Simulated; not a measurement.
TiWC2 under changes of volume

One of the cells (10.308 Å³/atom); the others are scaled copies at fixed shape and fractional positions:

```
W Ti C
1.0
     1.53442    0.88590    5.05550
    -1.53442    0.88590    5.05550
     0.00000   -1.77180    5.05550
W Ti C
1 1 2
Direct
  0.00000 0.00000 0.00000
  0.50000 0.50000 0.50000
  0.75063 0.75063 0.75063
  0.24937 0.24937 0.24937
```

The cell comes from a database or a generator and needn't be the stable form of this composition.

```yaml
Program: an electronic-structure code
Functional: r2SCAN
Potentials_or_basis: built-in PAW
Cutoff: "500 eV (not typed: the program's choice for these potentials)"
k_mesh: 10 × 10 × 10
Occupations: fermi-dirac, width 0.05 eV
Spin: no spin polarisation
```

| volume (Å³/atom) | energy over the lowest point (meV/atom) | pressure (GPa) | largest force (eV/Å) |
| --- | --- | --- | --- |
| 9.690 | 26.24 | 18.2 | 0.214 |
| 9.896 | 8.14 | 10.1 | 0.105 |
| 10.102 | 0.00 | 2.7 | 0.004 |
| 10.308 | 0.85 | -3.9 | 0.088 |
| 10.514 | 9.78 | -9.9 | 0.173 |
| 10.721 | 26.01 | -15.2 | 0.251 |
| 10.927 | ? | ? | ? |

Task: What does the run at 10.927 Å³/atom give?

Result: Energy over the lowest point 48.79 meV/atom; pressure -20.1 GPa; largest force 0.323 eV/Å.

Worked out: A Birch-Murnaghan fit of order 3 (a polynomial in V^(-2/3)) to the other rows has its minimum at 10.18 Å³/atom with B0 = V·E''(V) = 330 GPa and B' = 4.3 at fixed shape and positions, which overstates the stiffness. It gives 48.71 meV/atom at 10.927 Å³/atom, against the run's 48.79, and -dE/dV = -20.0 GPa, against -20.1.

Energies are extrapolated to zero smearing.

Caveats: the PAW data sets come from PBE, with cores solved anew for the run's functional, which leaves a small shift of forces and pressure.

Timing: 7 timed runs behind this (r2SCAN single point; inputs of 4 atoms) took 9.4 to 16 s of wall time each (median 11 s), on 2 threads of Arm Neoverse V1. Launch command: `dft run input.yaml --threads 2 --pin off --max-ram 5632MiB --backend cpu --events-out ev --progress --plain --runs-dir out`. The hosts were shared, and the program was a development build.
